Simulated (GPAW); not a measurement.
# VOs (P-6m2) in GPAW: a series of runs

Runs on VOs. Level: PBE. Tasks: band structure.

Everything below comes from runs of GPAW 26.7.0. Logs are shortened: lines on timing, memory, paths and dates and some standing lists are left out, and cuts for length are marked. The log counts tension as positive stress, the text compression.

### 1 Starting point

Symmetry: P-6m2, No. 187, hexagonal system. Conventional cell: a = 2.763 Å, b = 2.763 Å, c = 4.258 Å, α = 90.00°, β = 90.00°, γ = 120.00°. Os (site symmetry -6m2) is surrounded by 6 V at 2.66 Å and 6 Os at 2.76 Å. V (site symmetry -6m2) has 6 Os at 2.66 Å and 6 V at 2.76 Å as nearest neighbours.

The cell comes from a database or a generator and needn't be the stable form of this composition.

### 2 Band structure, PBE, collinear spin, ferromagnetic start

File run.py:

```python
from ase import Atoms
from ase.dft.bandgap import bandgap
from ase.io import write
from ase.units import GPa
from gpaw import GPAW, PW

atoms = Atoms(['Os', 'V'],
              cell=[[2.763412006, 0.0, 0.0],
                    [-1.381706003, 2.3931849983, 0.0],
                    [0.0, 0.0, 4.258021]],
              scaled_positions=[[0.0, 0.0, 0.5],
                                [0.6666666667, 0.3333333333, 0.0]],
              pbc=True)
atoms.set_initial_magnetic_moments([1.0, 2.0])

calc = GPAW(mode=PW(600),
            xc='PBE',
            kpts={'size': (8, 8, 5), 'gamma': True},
            occupations={'name': 'fermi-dirac', 'width': 0.05},
            nbands=26,
            convergence={'density': 1e-05, 'energy': 1e-05},
            maxiter=150,
            txt='gpaw.txt')
atoms.calc = calc
energy = atoms.get_potential_energy()
forces = atoms.get_forces()
stress = atoms.get_stress()
calc.write('gs.gpw')
write('result.traj', atoms)
print(f'Energy: {energy:.6f} eV')
print('Forces (eV/A):')
print(forces.round(4))
print('Stress (GPa):', (stress / GPa).round(3))
print('Moments:', calc.get_magnetic_moments().round(3))
print('Fermi level:', round(calc.get_fermi_level(), 4), 'eV')
print(f'Gap: {bandgap(calc)[0]:.4f} eV, direct: {bandgap(calc, direct=True)[0]:.4f} eV')

path = atoms.cell.bandpath('GMKGALHA,LM,KH', npoints=100, eps=1e-4)
bs_calc = calc.fixed_density(kpts=path, symmetry='off', nbands=37,
                             convergence={'bands': 'CBM+6.0', 'eigenstates': 1e-6}, txt='bands.txt')
bs = bs_calc.band_structure()
bs.write('bs.json')
print(f'Gap on the path: {bandgap(bs_calc)[0]:.4f} eV')
```

Potentials or basis: GPAW PAW data sets (gpaw-data 1.2.1), pw.

The run is started by

```bash
$ OMP_NUM_THREADS=1 python run.py
```

gpaw.txt:

```text
__  _  _
 | _ |_)|_||  |
 |__||  | ||/\| - 26.7.0

Input parameters:
  mode=PW(ecut=600.0),
  convergence={'density': 1e-05, 'energy': 1e-05},
  kpts=MonkhorstPack(size=(8, 8, 5), gamma=True),
  maxiter=150,
  nbands=26,
  occupations=Occupations(name='fermi-dirac', width=0.05),
  xc=XC(name='PBE')

Diagonalizing LCAO Hamiltonian
Converting LCAO to pw mode

       Os

           V

Atoms  # Å, Bohr magnetons
|   | symbol |        x |        y |        z |    initial magnetic moments |
|---|--------|----------|----------|----------|-----------------------------|
| 0 |     Os | 0.000000 | 0.000000 | 2.129011 | ( 0.0000,  0.0000,  1.0000) |
| 1 |      V | 1.381706 | 0.797728 | 0.000000 | ( 0.0000,  0.0000,  2.0000) |

Unit cell  # Å
| periodic |         x |        y |        z |  lengths |     angles |
|----------|-----------|----------|----------|----------|------------|
|      yes |  2.763412 | 0.000000 | 0.000000 | 2.763412 |  90.000000 |
|      yes | -1.381706 | 2.393185 | 0.000000 | 2.763412 |  90.000000 |
|      yes |  0.000000 | 0.000000 | 4.258021 | 4.258021 | 120.000000 |

Number of symmetries: 12
Symmetry operations  # r_c * U_cc + t_c -> r_c
|    | kind |            matrix            |
|----|------|------------------------------|
|  0 |  σ   |  1, 1, 0,  0,-1, 0,  0, 0, 1 |
|  1 |  C2  |  1, 1, 0,  0,-1, 0,  0, 0,-1 |
|  2 |  E   |  1, 0, 0,  0, 1, 0,  0, 0, 1 |
|  3 |  σ   |  1, 0, 0,  0, 1, 0,  0, 0,-1 |
|  4 |  C3  |  0, 1, 0, -1,-1, 0,  0, 0, 1 |
|  5 |  S3  |  0, 1, 0, -1,-1, 0,  0, 0,-1 |
|  6 |  σ   |  0,-1, 0, -1, 0, 0,  0, 0, 1 |
|  7 |  C2  |  0,-1, 0, -1, 0, 0,  0, 0,-1 |
|  8 |  σ   | -1, 0, 0,  1, 1, 0,  0, 0, 1 |
|  9 |  C2  | -1, 0, 0,  1, 1, 0,  0, 0,-1 |
| 10 |  C3  | -1,-1, 0,  1, 0, 0,  0, 0, 1 |
| 11 |  S3  | -1,-1, 0,  1, 0, 0,  0, 0,-1 |

BZ-sampling:
  Number of BZ points: 320
  Number of IBZ points: 30

  Monkhorst-Pack size: [8, 8, 5]
  Monkhorst-Pack shift: [0.0625, 0.0625, 0.0]

K-points  # in reciprocal-cell coordinates
|     |                                coordinates |     weight |
|-----|--------------------------------------------|------------|
|   0 | (  0.00000000,   0.00000000,   0.00000000) | 0.00312500 |
|   1 | (  0.00000000,   0.00000000,   0.20000000) | 0.00625000 |
|   2 | (  0.00000000,   0.00000000,   0.40000000) | 0.00625000 |
|   3 | (  0.12500000,   0.00000000,   0.00000000) | 0.01875000 |
|   4 | (  0.12500000,   0.00000000,   0.20000000) | 0.03750000 |
|   5 | (  0.12500000,   0.00000000,   0.40000000) | 0.03750000 |
|   6 | (  0.25000000,  -0.12500000,   0.00000000) | 0.01875000 |
|   7 | (  0.25000000,  -0.12500000,   0.20000000) | 0.03750000 |
|   8 | (  0.25000000,  -0.12500000,   0.40000000) | 0.03750000 |
|   9 | (  0.25000000,   0.00000000,   0.00000000) | 0.01875000 |
| ... |                                            |            |
|  29 | (  0.50000000,   0.50000000,   0.40000000) | 0.01875000 |

Plane wave coefficients: 965
Cutoff: 600.0 eV

Spin-components: 2 (collinear spins)
Bands:           26
Projectors:      12
Spin-degeneracy: 1
Datatype:        complex128

Parallelization:
  kpt:    1
  domain: 1
  band:   1

Density:
  Valence electrons: 27.0
  Components: 2
  Grid points: [16 16 25]
  Charge: 0.0  # |e|

Potential:
  Grid points: [16 16 25]

species:
  Os:
    name:    Osmium
    Z:       76.0
    valence: 14
    core:    62
    charge:  0.0  # [|e|]
    compensation charges:
      type: gauss
      rc: 0.39  # [Å]
      lmax: 2
    cutoffs:
      filter: 2.36  # [Å]
      core: 2.55  # [Å]
    projectors
    | kind |    occ | energy [eV] | rcut [Å] |
    |------|--------|-------------|----------|
    |   6s |  2.000 |      -6.125 |    1.349 |
    |   5p |  6.000 |     -50.878 |    1.397 |
    |   6p |  0.000 |      -1.276 |    1.397 |
    |   5d |  6.000 |      -6.274 |    1.244 |
    |    s |        |      21.086 |    1.349 |
    |    d |        |      20.938 |    1.244 |

    Using partial waves for Os as LCAO basis

  V:
    name:    Vanadium
    Z:       23.0
    valence: 13
    core:    10
    charge:  0.0  # [|e|]
    compensation charges:
      type: gauss
      rc: 0.37  # [Å]
      lmax: 2
    cutoffs:
      filter: 2.14  # [Å]
      core: 0.96  # [Å]
    projectors
    | kind |    occ | energy [eV] | rcut [Å] |
    |------|--------|-------------|----------|
    |   3s |  2.000 |     -70.222 |    1.254 |
    |   4s |  2.000 |      -4.702 |    1.254 |
    |   3p |  6.000 |     -44.043 |    1.281 |
    |   4p |  0.000 |      -1.444 |    1.281 |
    |   3d |  3.000 |      -5.164 |    1.169 |
    |    d |        |      22.047 |    1.169 |

    Using partial waves for V as LCAO basis

Reference energy: -494744.452601  # eV

eigensolver:
  PPCG
  Converge bands: occupied
  niter=2

density mixing:
  MSR1-Mixer
  Pratt-step length: 0.05
  Maximum mixing coefficient: 0.75
  Old densities: 10
  SVD Regularization: 0.005
  Good broyden scale: 1.0
  Trust region scale: 1.0
  Backstep threshold: 4.0
  History deletion threshold: 6.0
  Fourier metric: weight=20.0, sigma=0.015

occupation numbers:
  Fermi-Dirac:
    width: 0.0500  # eV

poisson solver:
  ecut: 4800.0  # eV

xc functional:
  name: PBE with 2 nearest neighbor stencil

convergence criteria:
- Maximum integral of absolute [dens]ity change: 1e-05 electrons / valence electron
- Maximum [total energy] change in last 3 cyles: 1e-05 eV / valence electron
- Maximum integral of absolute [eigenst]ate change: 4e-08 eV^2 / valence electron
maximum number of iterations: 150

SCF iterations
|iter     | |      energy | eigst |  dens |  magmom |
|---------|-|-------------|-------|-------|---------|
|iter:   1| |  -19.926432 | +0.31 |       |  +3.0060|
|iter:   2| |  -19.800017 | -2.37 | -0.96 |  +2.9338|
|iter:   3| |  -21.070425 | -1.48 | -0.99 |  +2.1636|
|iter:   4| |  -20.129070 | -1.81 | -0.85 |  +2.1857|
|iter:   5| |  -19.658700 | -2.47 | -1.01 |  +1.7658|
|iter:   6| |  -19.697723 | -2.62 | -1.39 |  +1.1511|
|iter:   7| |  -19.680317 | -3.61 | -1.66 |  +0.8965|
|iter:   8| |  -19.682820 | -4.04 | -2.22 |  +0.7590|
|iter:   9| |  -19.684856 | -4.28 | -2.35 |  +0.6770|
|iter:  10| |  -19.685809 | -4.36 | -2.59 |  +0.6357|
|iter:  11| |  -19.685871 | -5.42 | -3.03 |  +0.6350|
|iter:  12| |  -19.685876c| -5.87 | -3.43 |  +0.6441|
|iter:  13| |  -19.685879c| -7.23 | -3.95 |  +0.6436|
|iter:  14| |  -19.685878c| -7.82c| -4.49 |  +0.6445|
|iter:  15| |  -19.685877c| -7.95c| -5.10c|  +0.6445|

Converged in 15 steps
Energy contributions relative to reference atoms: (reference = -494744.452601)

Energy contributions:
  Kinetic:          -0.271275
  Coulomb:          -1.628641
  Zero:             -0.022050
  External:          0.000000
  Xc:              -17.752999
  Entropy:          -0.021824
  Spinorbit:         0.000000
  ----------------------------
  Free energy:     -19.696789
  Extrapolated:    -19.685877

dipole moment: (-2.639345, -9.868655, -10.307506)  # |e|*Ang

Total magnetic moment: (0.000000, 0.000000, 0.644547)

Local magnetic moments
|        x |        y |         z |
|----------|----------|-----------|
| 0.000000 | 0.000000 | -0.024661 |  # Os   0
| 0.000000 | 0.000000 |  0.552803 |  # V    1

Fermi level: 12.195
Eigenvalues  # (at kpt = [0.000, 0.000, 0.000])
| band index |      eig [eV] | occ [0-1] |      eig [eV] | occ [0-1] |
|------------|---------------|-----------|---------------|-----------|
|          0 |       -52.131 |     1.000 |       -51.582 |     1.000 |
|        ... |               |           |               |           |
|          5 |       -25.733 |     1.000 |       -25.152 |     1.000 |
|          6 |       -25.733 |     1.000 |       -25.152 |     1.000 |
|          7 |         3.333 |     1.000 |         3.443 |     1.000 |
|          8 |         6.812 |     1.000 |         6.994 |     1.000 |
|          9 |        10.227 |     1.000 |        10.241 |     1.000 |
|         10 |        10.227 |     1.000 |        10.241 |     1.000 |
[... 8 lines left out ...]
|         19 |        21.914 |     0.000 |        22.287 |     0.000 |
|         20 |        26.994 |     0.000 |        27.061 |     0.000 |
|        ... |               |           |               |           |
|         25 |        35.215 |     0.000 |        35.320 |     0.000 |

No gap
No difference between direct/indirect transitions

Forces  # eV/Ang
|        x |        y |       z |
|----------|----------|---------|
| -0.00000 |  0.00000 | 0.00000 |  # Os   0
| -0.00000 | -0.00000 | 0.00000 |  # V    1

Stress tensor  # eV/Ang^3
|        x |        y |        z |
|----------|----------|----------|
| 0.001384 | 0.000000 | 0.000000 |
| 0.000000 | 0.001384 | 0.000000 |
| 0.000000 | 0.000000 | 0.016396 |

# Writing to gs.gpw (mode='')
```

Run time: 95 s. Hardware: 1 thread of Arm Neoverse V1, shared host; peak memory 0.33 GiB.

What came out:

```
Free energy             : -19.6968 eV
Pressure                : -1.0 GPa
Band gap along the path : none (metal or under the smearing width)
Net moment              : 0.64 μB per cell
Site moments            : Os -0.02; V +0.55 μB
```

Stress tensor (GPa, compression positive):
```
-0.22  0.00  0.00
 0.00 -0.22  0.00
 0.00  0.00 -2.63
```

Levels at the corners of the path, in eV from the Fermi level:
Spin up:
```csv
point,band 11,band 12,band 13,band 14,band 15,band 16,band 17,band 18
Γ,-1.97,-0.45,-0.11,-0.11,0.08,0.08,1.06,2.47
M,-1.70,-1.69,-0.46,0.03,2.42,2.94,3.20,4.24
K,-3.29,-2.51,-0.53,0.25,2.31,2.39,2.87,5.47
Γ,-1.97,-0.45,-0.11,-0.11,0.08,0.08,1.06,2.47
A,-2.22,-2.22,-0.89,-0.89,-0.70,1.88,1.88,1.98
L,-2.06,-0.35,0.72,0.78,0.95,2.57,2.90,3.47
H,-3.14,-2.68,-0.97,0.27,0.45,2.33,2.40,6.97
A,-2.22,-2.22,-0.89,-0.89,-0.70,1.88,1.88,1.98
L,-2.06,-0.35,0.72,0.78,0.95,2.57,2.90,3.47
M,-1.70,-1.69,-0.46,0.03,2.42,2.94,3.20,4.24
K,-3.29,-2.51,-0.53,0.25,2.31,2.39,2.87,5.47
H,-3.14,-2.68,-0.97,0.27,0.45,2.33,2.40,6.97
```
Spin down:
```tsv
point	band 9	band 10	band 11	band 12	band 13	band 14	band 15	band 16	band 17	band 18
Γ	-5.20	-1.95	-1.95	-0.01	0.00	0.00	0.65	0.65	1.18	2.75
M	-4.39	-3.74	-1.57	-1.42	-0.17	0.46	2.72	3.25	3.48	4.62
K	-3.58	-3.31	-3.15	-2.51	-0.17	0.77	2.72	2.75	3.17	5.63
Γ	-5.20	-1.95	-1.95	-0.01	0.00	0.00	0.65	0.65	1.18	2.75
A	-4.68	-2.42	-2.18	-2.18	-0.58	-0.58	-0.24	2.12	2.12	2.38
L	-5.06	-3.13	-1.58	-0.37	0.80	1.18	1.33	2.90	3.18	3.87
H	-3.49	-3.08	-2.98	-2.66	-0.58	0.57	0.99	2.48	2.89	7.38
A	-4.68	-2.42	-2.18	-2.18	-0.58	-0.58	-0.24	2.12	2.12	2.38
L	-5.06	-3.13	-1.58	-0.37	0.80	1.18	1.33	2.90	3.18	3.87
M	-4.39	-3.74	-1.57	-1.42	-0.17	0.46	2.72	3.25	3.48	4.62
K	-3.58	-3.31	-3.15	-2.51	-0.17	0.77	2.72	2.75	3.17	5.63
H	-3.49	-3.08	-2.98	-2.66	-0.58	0.57	0.99	2.48	2.89	7.38
```

Caveat: spin-orbit coupling is left out, which moves the levels of the heavy elements.

### 3 Band structure, PBE, collinear spin, ferromagnetic start, spin-orbit coupling

run.py, as its differences from that of step 2:

```diff
@@ -1 +1,2 @@
+import numpy as np
 from ase import Atoms
@@ -5,2 +6,3 @@
 from gpaw import GPAW, PW
+from gpaw.spinorbit import soc_eigenstates
 
@@ -13,3 +15,3 @@
               pbc=True)
-atoms.set_initial_magnetic_moments([1.0, 2.0])
+atoms.set_initial_magnetic_moments([0.577, 1.155])
 
@@ -43 +45,7 @@
 print(f'Gap on the path: {bandgap(bs_calc)[0]:.4f} eV')
+
+soc = soc_eigenstates(bs_calc, theta=0, phi=0)
+np.savetxt('soc_bands.dat', soc.eigenvalues(), fmt='%.4f')
+mesh = soc_eigenstates('gs.gpw', theta=0, phi=0)
+np.savetxt('soc_mesh.dat', mesh.eigenvalues(), fmt='%.4f')
+print('Fermi level with spin-orbit coupling:', round(mesh.fermi_level, 4), 'eV')
```

Potentials or basis: GPAW PAW data sets (gpaw-data 1.2.1), pw.

The run is started by

```bash
$ OMP_NUM_THREADS=1 python run.py
```

gpaw.txt:

```text
__  _  _
 | _ |_)|_||  |
 |__||  | ||/\| - 26.7.0

Input parameters:
  mode=PW(ecut=600.0),
  convergence={'density': 1e-05, 'energy': 1e-05},
  kpts=MonkhorstPack(size=(8, 8, 5), gamma=True),
  maxiter=150,
  nbands=26,
  occupations=Occupations(name='fermi-dirac', width=0.05),
  xc=XC(name='PBE')

Diagonalizing LCAO Hamiltonian
Converting LCAO to pw mode

       Os

           V

Atoms  # Å, Bohr magnetons
|   | symbol |        x |        y |        z |    initial magnetic moments |
|---|--------|----------|----------|----------|-----------------------------|
| 0 |     Os | 0.000000 | 0.000000 | 2.129011 | ( 0.0000,  0.0000,  0.5770) |
| 1 |      V | 1.381706 | 0.797728 | 0.000000 | ( 0.0000,  0.0000,  1.1550) |

Unit cell  # Å
| periodic |         x |        y |        z |  lengths |     angles |
|----------|-----------|----------|----------|----------|------------|
|      yes |  2.763412 | 0.000000 | 0.000000 | 2.763412 |  90.000000 |
|      yes | -1.381706 | 2.393185 | 0.000000 | 2.763412 |  90.000000 |
|      yes |  0.000000 | 0.000000 | 4.258021 | 4.258021 | 120.000000 |

Number of symmetries: 12
Symmetry operations  # r_c * U_cc + t_c -> r_c
|    | kind |            matrix            |
|----|------|------------------------------|
|  0 |  σ   |  1, 1, 0,  0,-1, 0,  0, 0, 1 |
|  1 |  C2  |  1, 1, 0,  0,-1, 0,  0, 0,-1 |
|  2 |  E   |  1, 0, 0,  0, 1, 0,  0, 0, 1 |
|  3 |  σ   |  1, 0, 0,  0, 1, 0,  0, 0,-1 |
|  4 |  C3  |  0, 1, 0, -1,-1, 0,  0, 0, 1 |
|  5 |  S3  |  0, 1, 0, -1,-1, 0,  0, 0,-1 |
|  6 |  σ   |  0,-1, 0, -1, 0, 0,  0, 0, 1 |
|  7 |  C2  |  0,-1, 0, -1, 0, 0,  0, 0,-1 |
|  8 |  σ   | -1, 0, 0,  1, 1, 0,  0, 0, 1 |
|  9 |  C2  | -1, 0, 0,  1, 1, 0,  0, 0,-1 |
| 10 |  C3  | -1,-1, 0,  1, 0, 0,  0, 0, 1 |
| 11 |  S3  | -1,-1, 0,  1, 0, 0,  0, 0,-1 |

BZ-sampling:
  Number of BZ points: 320
  Number of IBZ points: 30

  Monkhorst-Pack size: [8, 8, 5]
  Monkhorst-Pack shift: [0.0625, 0.0625, 0.0]

K-points  # in reciprocal-cell coordinates
|     |                                coordinates |     weight |
|-----|--------------------------------------------|------------|
|   0 | (  0.00000000,   0.00000000,   0.00000000) | 0.00312500 |
|   1 | (  0.00000000,   0.00000000,   0.20000000) | 0.00625000 |
|   2 | (  0.00000000,   0.00000000,   0.40000000) | 0.00625000 |
[... 102 lines left out ...]

occupation numbers:
  Fermi-Dirac:
    width: 0.0500  # eV

poisson solver:
  ecut: 4800.0  # eV

xc functional:
  name: PBE with 2 nearest neighbor stencil

convergence criteria:
- Maximum integral of absolute [dens]ity change: 1e-05 electrons / valence electron
- Maximum [total energy] change in last 3 cyles: 1e-05 eV / valence electron
- Maximum integral of absolute [eigenst]ate change: 4e-08 eV^2 / valence electron
maximum number of iterations: 150

SCF iterations
|iter     | |      energy | eigst |  dens |  magmom |
|---------|-|-------------|-------|-------|---------|
|iter:   1| |  -20.162884 | +0.31 |       |  +1.7355|
|iter:   2| |  -20.013766 | -2.36 | -1.08 |  +1.7022|
|iter:   3| |  -20.264765 | -1.72 | -1.12 |  +1.4352|
|iter:   4| |  -19.690033 | -2.40 | -1.04 |  +1.3567|
|iter:   5| |  -19.656802 | -3.10 | -1.39 |  +1.1954|
|iter:   6| |  -19.681971 | -2.85 | -1.75 |  +0.9214|
|iter:   7| |  -19.685069 | -3.76 | -2.11 |  +0.7767|
|iter:   8| |  -19.685538 | -4.45 | -2.40 |  +0.7038|
|iter:   9| |  -19.685676 | -5.36 | -2.69 |  +0.6729|
|iter:  10| |  -19.685829 | -5.26 | -2.99 |  +0.6535|
|iter:  11| |  -19.685879c| -5.83 | -3.26 |  +0.6410|
|iter:  12| |  -19.685881c| -6.11 | -3.55 |  +0.6432|
|iter:  13| |  -19.685876c| -7.16 | -4.00 |  +0.6438|
|iter:  14| |  -19.685877c| -8.25c| -4.57 |  +0.6443|
|iter:  15| |  -19.685877c| -8.32c| -5.03c|  +0.6444|

Converged in 15 steps
Energy contributions relative to reference atoms: (reference = -494744.452601)

Energy contributions:
  Kinetic:          -0.270664
  Coulomb:          -1.629263
  Zero:             -0.022049
  External:          0.000000
  Xc:              -17.752988
  Entropy:          -0.021825
  Spinorbit:         0.000000
  ----------------------------
  Free energy:     -19.696789
  Extrapolated:    -19.685877

dipole moment: (-2.639341, -9.868658, -10.307503)  # |e|*Ang

Total magnetic moment: (0.000000, 0.000000, 0.644424)

Local magnetic moments
|        x |        y |         z |
|----------|----------|-----------|
| 0.000000 | 0.000000 | -0.024688 |  # Os   0
| 0.000000 | 0.000000 |  0.552723 |  # V    1

Fermi level: 12.195
Eigenvalues  # (at kpt = [0.000, 0.000, 0.000])
| band index |      eig [eV] | occ [0-1] |      eig [eV] | occ [0-1] |
|------------|---------------|-----------|---------------|-----------|
|          0 |       -52.131 |     1.000 |       -51.582 |     1.000 |
|        ... |               |           |               |           |
|          5 |       -25.733 |     1.000 |       -25.152 |     1.000 |
|          6 |       -25.733 |     1.000 |       -25.152 |     1.000 |
|          7 |         3.333 |     1.000 |         3.443 |     1.000 |
|          8 |         6.812 |     1.000 |         6.994 |     1.000 |
|          9 |        10.227 |     1.000 |        10.241 |     1.000 |
|         10 |        10.227 |     1.000 |        10.241 |     1.000 |
[... 8 lines left out ...]
|         19 |        21.914 |     0.000 |        22.287 |     0.000 |
|         20 |        26.994 |     0.000 |        27.061 |     0.000 |
|        ... |               |           |               |           |
|         25 |        35.215 |     0.000 |        35.320 |     0.000 |

No gap
No difference between direct/indirect transitions

Forces  # eV/Ang
|        x |        y |       z |
|----------|----------|---------|
|  0.00000 |  0.00000 | 0.00000 |  # Os   0
| -0.00000 | -0.00000 | 0.00000 |  # V    1

Stress tensor  # eV/Ang^3
|        x |        y |        z |
|----------|----------|----------|
| 0.001384 | 0.000000 | 0.000000 |
| 0.000000 | 0.001384 | 0.000000 |
| 0.000000 | 0.000000 | 0.016393 |

# Writing to gs.gpw (mode='')
```

Run time: 100 s. Hardware: 1 thread of Arm Neoverse V1, shared host; peak memory 0.38 GiB.

What came out:

```yaml
Free_energy: -19.6968 eV
Pressure: -1.0 GPa
Band_gap_along_the_path: none (metal or under the smearing width)
Net_moment: 0.64 μB per cell
Site_moments: Os -0.02; V +0.55 μB
```

Stress tensor (GPa, compression positive):
```
-0.22  0.00  0.00
 0.00 -0.22  0.00
 0.00  0.00 -2.63
```

Levels at the corners of the path, in eV from the Fermi level:
```csv
point,band 25,band 26,band 27,band 28,band 29,band 30
Γ,-0.05,-0.04,0.04,0.06,0.10,0.21
M,-0.45,-0.23,0.05,0.42,2.37,2.61
K,-0.54,-0.20,0.12,0.82,2.24,2.40
Γ,-0.05,-0.04,0.04,0.06,0.10,0.21
A,-0.96,-0.85,-0.74,-0.68,-0.50,-0.27
L,0.48,0.49,0.83,1.17,1.21,1.44
H,-0.98,-0.59,0.06,0.49,0.67,0.84
A,-0.96,-0.85,-0.74,-0.68,-0.50,-0.27
L,0.48,0.49,0.83,1.17,1.21,1.44
M,-0.45,-0.23,0.05,0.42,2.37,2.61
K,-0.54,-0.20,0.12,0.82,2.24,2.40
H,-0.98,-0.59,0.06,0.49,0.67,0.84
```

Caveat: spin-orbit coupling was added after a scalar SCF, so levels and gaps hold it while energy, forces, pressure and moments don't; this program's spin-orbit splittings come out too wide for heavy elements.
